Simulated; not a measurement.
# C3H11BSi: one molecule under many settings, part 2 of 2

Gaussian basis; the settings change from run to run. Earlier steps stand in the parts before.

### 7 PBE0-DH/x2c-TZVPPall

This run has charge -1, multiplicity 2.

Input file in.yaml:

```yaml
crystal:
  periodic: [false, false, false]
  atoms:
    - {symbol: C, position_ang: [-1.648723, 0.170702, -1.955110]}
    - {symbol: B, position_ang: [-0.417323, -0.615273, -1.413885]}
    - {symbol: C, position_ang: [-0.141644, -0.811665, 0.107935]}
    - {symbol: C, position_ang: [0.782428, 0.396643, 0.419446]}
    - {symbol: Si, position_ang: [1.310633, 0.424226, 2.219787]}
    - {symbol: H, position_ang: [-1.419467, 0.817968, -2.805563]}
    - {symbol: H, position_ang: [-2.203541, 0.734881, -1.201372]}
    - {symbol: H, position_ang: [-2.336600, -0.592191, -2.352831]}
    - {symbol: H, position_ang: [0.394129, -1.038015, -2.196602]}
    - {symbol: H, position_ang: [0.384969, -1.738464, 0.350548]}
    - {symbol: H, position_ang: [-1.038458, -0.751730, 0.732361]}
    - {symbol: H, position_ang: [1.682381, 0.369774, -0.205889]}
    - {symbol: H, position_ang: [0.277798, 1.342802, 0.192071]}
    - {symbol: H, position_ang: [2.043925, -0.828472, 2.547685]}
    - {symbol: H, position_ang: [0.110469, 0.510390, 3.095620]}
    - {symbol: H, position_ang: [2.196123, 1.585926, 2.509800]}
basis:
  gaussian: {orbitals: x2c-TZVPPall}
total_charge: -1
magnetization: {spin_polarized: true, initial_magnetization: 1}
hamiltonian: {xc: {name: PBE0-DH}}
output: {forces: true}
```

Started as:

```bash
> dft run in.yaml --threads 4 --pin off --events-out ev --progress --plain --max-ram 10444MiB
```

The program printed, shortened:

```text
Functional definition: PBE0-DH
  name "PBE0-DH"
  cite "Brémond & Adamo, J. Chem. Phys. 135, 024106 (2011) doi:10.1063/1.3604569"
  cite "Perdew, Burke & Ernzerhof, Phys. Rev. Lett. 77, 3865 (1996) doi:10.1103/PhysRevLett.77.3865"
[...]
1826 factors; integrals over basis functions are off by at most 1.0e-3 eV
[...]
mean field -11850.86374929 eV, -435.5112099824 hartree, gradient 9.5e-6 eV, S^2 0.756353; 3 other end points of the search recorded, 0 dependent functions left out
9 core orbitals not correlated: weight in the atoms' cores, before any rotation towards them, 1.000 or more for the frozen orbitals, at most 0.000 for the correlated occupied ones
reference -11850.86377859 eV, -435.5112110592 hartree; 16, 15 occupied and 295, 296 virtual orbitals, 1826 factors
second order -26.75082785 eV of doubles, -0.00000000 eV of singles
[...]
Atom 6 at    -2.203541     0.734881    -1.201372 Å, force    -0.005564     0.124716    -0.028122 eV/Å
Atom 7 at    -2.336600    -0.592191    -2.352831 Å, force    -0.306339     0.347318    -0.040659 eV/Å
Atom 8 at     0.394129    -1.038015    -2.196602 Å, force     0.210151    -0.096919    -0.171233 eV/Å
Atom 9 at     0.384969    -1.738464     0.350548 Å, force     0.001772     0.029363     0.083910 eV/Å
Atom 10 at    -1.038458    -0.751730     0.732361 Å, force     0.025266    -0.003673     0.089898 eV/Å
Atom 11 at     1.682381     0.369774    -0.205889 Å, force    -0.268520    -0.063556     0.047884 eV/Å
Atom 12 at     0.277798     1.342802     0.192071 Å, force     0.042781    -0.224567    -0.031901 eV/Å
Atom 13 at     2.043925    -0.828472     2.547685 Å, force     0.043887     0.041631     0.165108 eV/Å
Atom 14 at     0.110469     0.510390     3.095620 Å, force     0.088438     0.013179     0.166964 eV/Å
Atom 15 at     2.196123     1.585926     2.509800 Å, force     0.102562     0.012995     0.318936 eV/Å
Dipole moment:     0.228108     0.422977     0.855192 e Å
```

It took 27 s on 4 threads of Intel Xeon 6975P-C, shared host; peak memory 1.7 GiB.

Largest force 1.080 eV/Å, ⟨S²⟩ 0.756.

### 8 r2SCANh/def2-mTZVPP

Set apart from the defaults: multiplicity 3, atoms shaken by 0.08 Å, finite nuclei, D3(BJ) with three-body dispersion, high accuracy.

Input file in.yaml:

```yaml
crystal:
  periodic: [false, false, false]
  atoms:
    - {symbol: C, position_ang: [-1.693200, 0.267070, -1.976605]}
    - {symbol: B, position_ang: [-0.482783, -0.598477, -1.377074]}
    - {symbol: C, position_ang: [-0.047851, -0.846641, 0.271562]}
    - {symbol: C, position_ang: [0.795140, 0.312784, 0.478881]}
    - {symbol: Si, position_ang: [1.319551, 0.479547, 2.098306]}
    - {symbol: H, position_ang: [-1.390964, 0.853161, -2.791583]}
    - {symbol: H, position_ang: [-2.268141, 0.722075, -1.179602]}
    - {symbol: H, position_ang: [-2.349658, -0.711992, -2.437277]}
    - {symbol: H, position_ang: [0.469272, -1.113748, -2.243365]}
    - {symbol: H, position_ang: [0.391600, -1.664317, 0.417791]}
    - {symbol: H, position_ang: [-1.079582, -0.786968, 0.772319]}
    - {symbol: H, position_ang: [1.697503, 0.423532, -0.212522]}
    - {symbol: H, position_ang: [0.325130, 1.437836, 0.300440]}
    - {symbol: H, position_ang: [2.193657, -0.714362, 2.490619]}
    - {symbol: H, position_ang: [0.129285, 0.430507, 3.103490]}
    - {symbol: H, position_ang: [2.251410, 1.434468, 2.464281]}
basis:
  gaussian: {orbitals: def2-mTZVPP, nuclear_model: gaussian}
magnetization: {spin_polarized: true, initial_magnetization: 2}
hamiltonian: {xc: {name: r2SCANh}, dispersion: d3bjatm}
accuracy: high
```

The command is unchanged.

The program printed, shortened:

```text
Functional definition: r2SCANh
  name "r2SCANh"
  cite "Bursch, Neugebauer, Ehlert & Grimme, J. Chem. Phys. 156, 134105 (2022) doi:10.1063/5.0086040"
  cite "Furness, Kaplan, Ning, Perdew & Sun, J. Phys. Chem. Lett. 11, 8208 (2020) doi:10.1021/acs.jpclett.0c02405"
  cite "Furness, Kaplan, Ning, Perdew & Sun, J. Phys. Chem. Lett. 11, 9248 (2020) doi:10.1021/acs.jpclett.0c03077"
  parent r2scan
[...]
3652 factors; integrals over basis functions are off by at most 1.7e-8 eV
[...]
mean field -11834.94020668 eV, -434.9260305849 hartree, gradient 2.1e-8 eV, S^2 2.010509; 3 other end points of the search recorded, 0 dependent functions left out
reference -11834.94021076 eV, -434.9260307348 hartree; 25, 23 occupied and 133, 135 virtual orbitals, 3652 factors
Total energy: -11835.04317206 eV, -434.9298144927 hartree
```

It took 10 s on 4 threads of Intel Xeon 6975P-C, shared host; peak memory 1.3 GiB.

⟨S²⟩ 2.011.

### 9 r2SCAN50/pcseg-2

Set apart from the defaults: D3(BJ) with three-body dispersion, the search for lower states set to full.

Input file in.yaml:

```yaml
crystal:
  periodic: [false, false, false]
  atoms:
    - {symbol: C, position_ang: [-1.648723, 0.170702, -1.955110]}
    - {symbol: B, position_ang: [-0.417323, -0.615273, -1.413885]}
    - {symbol: C, position_ang: [-0.141644, -0.811665, 0.107935]}
    - {symbol: C, position_ang: [0.782428, 0.396643, 0.419446]}
    - {symbol: Si, position_ang: [1.310633, 0.424226, 2.219787]}
    - {symbol: H, position_ang: [-1.419467, 0.817968, -2.805563]}
    - {symbol: H, position_ang: [-2.203541, 0.734881, -1.201372]}
    - {symbol: H, position_ang: [-2.336600, -0.592191, -2.352831]}
    - {symbol: H, position_ang: [0.394129, -1.038015, -2.196602]}
    - {symbol: H, position_ang: [0.384969, -1.738464, 0.350548]}
    - {symbol: H, position_ang: [-1.038458, -0.751730, 0.732361]}
    - {symbol: H, position_ang: [1.682381, 0.369774, -0.205889]}
    - {symbol: H, position_ang: [0.277798, 1.342802, 0.192071]}
    - {symbol: H, position_ang: [2.043925, -0.828472, 2.547685]}
    - {symbol: H, position_ang: [0.110469, 0.510390, 3.095620]}
    - {symbol: H, position_ang: [2.196123, 1.585926, 2.509800]}
basis:
  gaussian: {orbitals: pcseg-2}
hamiltonian: {xc: {name: r2SCAN50}, dispersion: d3bjatm}
scf: {lower_state_search: full}
output: {forces: true}
```

Same command.

The program printed, shortened:

```text
Functional definition: r2SCAN50
  name "r2SCAN50"
  cite "Bursch, Neugebauer, Ehlert & Grimme, J. Chem. Phys. 156, 134105 (2022) doi:10.1063/5.0086040"
  cite "Furness, Kaplan, Ning, Perdew & Sun, J. Phys. Chem. Lett. 11, 8208 (2020) doi:10.1021/acs.jpclett.0c02405"
  cite "Furness, Kaplan, Ning, Perdew & Sun, J. Phys. Chem. Lett. 11, 9248 (2020) doi:10.1021/acs.jpclett.0c03077"
  parent r2scan
[...]
1649 factors; their error is unknown
[...]
mean field -11842.01197128 eV, -435.1859131406 hartree, gradient 3.5e-5 eV, S^2 0.000000; 0 other end points of the search recorded, 0 dependent functions left out
[...]
reference -11842.01198439 eV, -435.1859136223 hartree; 24, 24 occupied and 284, 284 virtual orbitals, 1649 factors
Total energy: -11842.13456087 eV, -435.1904182249 hartree
Atom 0 at    -1.648723     0.170702    -1.955110 Å, force    -0.197794     0.063552    -0.099673 eV/Å
[...]
Atom 6 at    -2.203541     0.734881    -1.201372 Å, force     0.191258    -0.178036    -0.234385 eV/Å
Atom 7 at    -2.336600    -0.592191    -2.352831 Å, force     0.211143     0.226361     0.128220 eV/Å
Atom 8 at     0.394129    -1.038015    -2.196602 Å, force    -0.154239     0.081497     0.153216 eV/Å
Atom 9 at     0.384969    -1.738464     0.350548 Å, force    -0.162763     0.295952    -0.079462 eV/Å
Atom 10 at    -1.038458    -0.751730     0.732361 Å, force     0.282502    -0.012045    -0.201094 eV/Å
Atom 11 at     1.682381     0.369774    -0.205889 Å, force    -0.282334    -0.002720     0.186340 eV/Å
Atom 12 at     0.277798     1.342802     0.192071 Å, force     0.141575    -0.295194     0.062339 eV/Å
Atom 13 at     2.043925    -0.828472     2.547685 Å, force    -0.117928     0.199337    -0.057168 eV/Å
Atom 14 at     0.110469     0.510390     3.095620 Å, force     0.188630    -0.013394    -0.144526 eV/Å
Atom 15 at     2.196123     1.585926     2.509800 Å, force    -0.143005    -0.186799    -0.048940 eV/Å
Dipole moment:    -0.093467     0.036650    -0.079550 e Å
```

It took 4.2 s on 4 threads of Intel Xeon 6975P-C, shared host; peak memory 1 GiB.

Largest force 0.351 eV/Å, dipole 0.62 D.

### 10 PBE0-DH/STO-3G

Options: multiplicity 3, atoms shaken by 0.08 Å, a grid of angular degree 23, high accuracy.

Input file in.yaml:

```yaml
crystal:
  periodic: [false, false, false]
  atoms:
    - {symbol: C, position_ang: [-1.551223, 0.111149, -1.938204]}
    - {symbol: B, position_ang: [-0.215701, -0.546470, -1.683729]}
    - {symbol: C, position_ang: [-0.228195, -0.878366, -0.058907]}
    - {symbol: C, position_ang: [0.777483, 0.288258, 0.382647]}
    - {symbol: Si, position_ang: [1.297164, 0.424650, 2.301190]}
    - {symbol: H, position_ang: [-1.474516, 0.892252, -2.706228]}
    - {symbol: H, position_ang: [-2.105799, 0.862282, -1.224376]}
    - {symbol: H, position_ang: [-2.452768, -0.431438, -2.343403]}
    - {symbol: H, position_ang: [0.458382, -0.989097, -2.162200]}
    - {symbol: H, position_ang: [0.449826, -1.679666, 0.370041]}
    - {symbol: H, position_ang: [-1.078099, -0.791289, 0.602432]}
    - {symbol: H, position_ang: [1.613565, 0.413255, -0.160060]}
    - {symbol: H, position_ang: [0.330456, 1.251613, 0.136954]}
    - {symbol: H, position_ang: [1.937495, -0.954925, 2.409545]}
    - {symbol: H, position_ang: [0.044572, 0.558924, 3.050897]}
    - {symbol: H, position_ang: [2.093892, 1.472319, 2.562105]}
basis:
  gaussian: {orbitals: STO-3G, final_grid: {core_spheres: 8, valence_spheres: 7, degree: 23}}
magnetization: {spin_polarized: true, initial_magnetization: 2}
hamiltonian: {xc: {name: PBE0-DH}}
accuracy: high
```

Launched as before.

The program printed, shortened:

```text
Functional definition: PBE0-DH
  name "PBE0-DH"
  cite "Brémond & Adamo, J. Chem. Phys. 135, 024106 (2011) doi:10.1063/1.3604569"
  cite "Perdew, Burke & Ernzerhof, Phys. Rev. Lett. 77, 3865 (1996) doi:10.1103/PhysRevLett.77.3865"
[...]
864 factors; integrals over basis functions are off by at most 1.2e-8 eV
[...]
mean field -11686.62565703 eV, -429.4755714166 hartree, gradient 7.1e-8 eV, S^2 2.005736; 0 other end points of the search recorded, 0 dependent functions left out
9 core orbitals not correlated: weight in the atoms' cores, before any rotation towards them, 1.000 or more for the frozen orbitals, at most 0.000 for the correlated occupied ones
reference -11686.62565916 eV, -429.4755714949 hartree; 16, 14 occupied and 15, 17 virtual orbitals, 864 factors
second order -8.21618591 eV of doubles, -0.00000000 eV of singles
Total energy: -11687.65268240 eV, -429.5133139027 hartree
```

Wall time 0.5 s (4 threads of Intel Xeon 6975P-C, shared host).

⟨S²⟩ 2.006.

### 11 The runs in one table

| level | charge | multiplicity | geometry | functions | energy (eV) | time |
| --- | --- | --- | --- | --- | --- | --- |
| r2SCAN50/def2-TZVP | 0 | 1 | relaxed | 227 | -11842.012 | 2.5 s |
| SVWN5/aug-pcseg-2 | 0 | 1 | relaxed | 487 | -11774.977 | 4.4 s |
| HSE06/def2-SVP | 0 | 1 | relaxed | 129 | -11829.959 | 0.8 s |
| B2GP-PLYP/6-31G | 0 | 1 | relaxed | 71 | -11827.843 | 1.4 s |
| RPA/def2-TZVPP | 0 | 1 | relaxed | 320 | -11835.700 | 32 s |
| PBE0-DH/x2c-TZVPPall | -1 | 2 | relaxed | 320 | -11854.208 | 27 s |
| r2SCANh/def2-mTZVPP | 0 | 3 | shaken | 158 | -11835.043 | 10 s |
| r2SCAN50/pcseg-2 | 0 | 1 | relaxed | 308 | -11842.135 | 4.2 s |
| PBE0-DH/STO-3G | 0 | 3 | shaken | 40 | -11687.653 | 0.5 s |

### 12 Outcome

The summary covers parts 1 to 2.

| quantity | value |
| --- | --- |
| runs | 9 |
| quickest | PBE0-DH/STO-3G, 0.5 s |
| slowest | RPA/def2-TZVPP, 32 s |
| spread of total energies, same state and geometry | 67.2 eV |
| dipole, same state and geometry | 0.59 to 0.64 D |

What this shows: RPA/def2-TZVPP took 63 times as long as PBE0-DH/STO-3G. The jobs differ in tasks and options as well as level. The totals spread over 67 eV; they can't be compared across methods or bases. At the PBE0-D4/def2-TZVP geometry and in the same state, the sound runs without point charges leave forces up to 0.66 eV/Å (SVWN5/aug-pcseg-2). At that geometry and state the dipole changes by 8 % between the lowest and highest value.
